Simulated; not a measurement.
Task: the band gap under exact exchange of HgTe, space group Cmcm, with the program through its Python package. Give the script and its output. Use (first run): PBEsol, PAW, cutoff 517 eV, 4×4×2 k-points, cold smearing of 0.01 eV.

`POSCAR_hgte`
```text
HgTe
1.0
   2.99251800   -3.46692900    0.00000000
   2.99251800    3.46692900    0.00000000
   0.00000000    0.00000000    5.79815700
Hg Te
2 2
Direct
   0.34305000    0.65695000    0.75000000
   0.65695000    0.34305000    0.25000000
   0.78480900    0.21519100    0.75000000
   0.21519100    0.78480900    0.25000000
```

Script `hgte.py`:
```python
"""Band gap of HgTe from semilocal and hybrid functionals."""

import logging
import sys

import dft as az
from ase.io import read
import numpy as np

logging.basicConfig(stream=sys.stdout, format="[%(levelname)s] %(message)s")
log = logging.getLogger("calc")
log.setLevel(logging.INFO)

MESH = (4, 4, 2)
FILLING = "cold"
WIDTH_EV = 0.01
SCF_TOL = 1e-16
MAX_SCF = 90


def count_gap(report):
    # lowest empty less highest filled band, counting bands; zero where they overlap
    return max(report.get("gap_by_band_count_ev") or 0.0, 0.0)

atoms = read("POSCAR_hgte", format="vasp")
structure = az.Crystal.from_ase(atoms)

calc = (
    structure.calculation()
    .basis(38 * az.Ry)
    .kpoints(*MESH)
    .occupations(FILLING, width=WIDTH_EV)
    .scf(tolerance=SCF_TOL, max_iterations=MAX_SCF)
    .band_table()
)
rows = []
for value in ["pbesol", "r2scanh", "hse06"]:
    data = calc.functional(value).run().report
    width = data["fermi_energy_ev"] - min(e for e in data["eigenvalues_ev"][0] if e > data["fermi_energy_ev"] - 10)
    rows.append((value, count_gap(data), width, data.get("hybrid", {}).get("n_outer", 0), data["n_iterations"]))
lines = [",".join(["functional", "gap by band count eV", "E_F less lowest level within 10 eV (first k)", "exchange loops", "iterations"])] + [",".join(f"{v:.4f}" if isinstance(v, float) else str(v) for v in row) for row in rows]
print("\n".join(lines))
with open("hybrid.csv", "w") as handle:
    handle.write("\n".join(lines) + "\n")
```

```console
$ python hgte.py
functional,gap by band count eV,E_F less lowest level within 10 eV (first k),exchange loops,iterations
pbesol,0.0000,6.8170,0,17
r2scanh,0.0000,7.9397,3,59
hse06,0.0000,8.3110,5,84
```

What to keep in mind:
- The computed bands are complete only to about 5.0 eV above the Fermi level.
- For a metal this k-point mesh is coarse: on a finer one energies can move by several to tens of meV an atom and pressures by half a GPa or more, differences at one mesh by less.
- A gap by band count of zero or less means overlapping bands, a metal.
- This cell is a computed structure, which may not be the phase found in nature.
- Gaps and levels are Kohn-Sham values on a finite set of k-points, without spin-orbit coupling.
- Gaps are read on a coarse mesh, so the true band edges can lie between its points. Spin-orbit coupling is left out, which matters for heavy elements.
- Wall time of the script: 7 min on 1 thread of Intel(R) Xeon(R) Platinum 8259CL CPU @ 2.50GHz (Skylake/Cascade Lake) (shared host), peak memory 2.6 GiB.
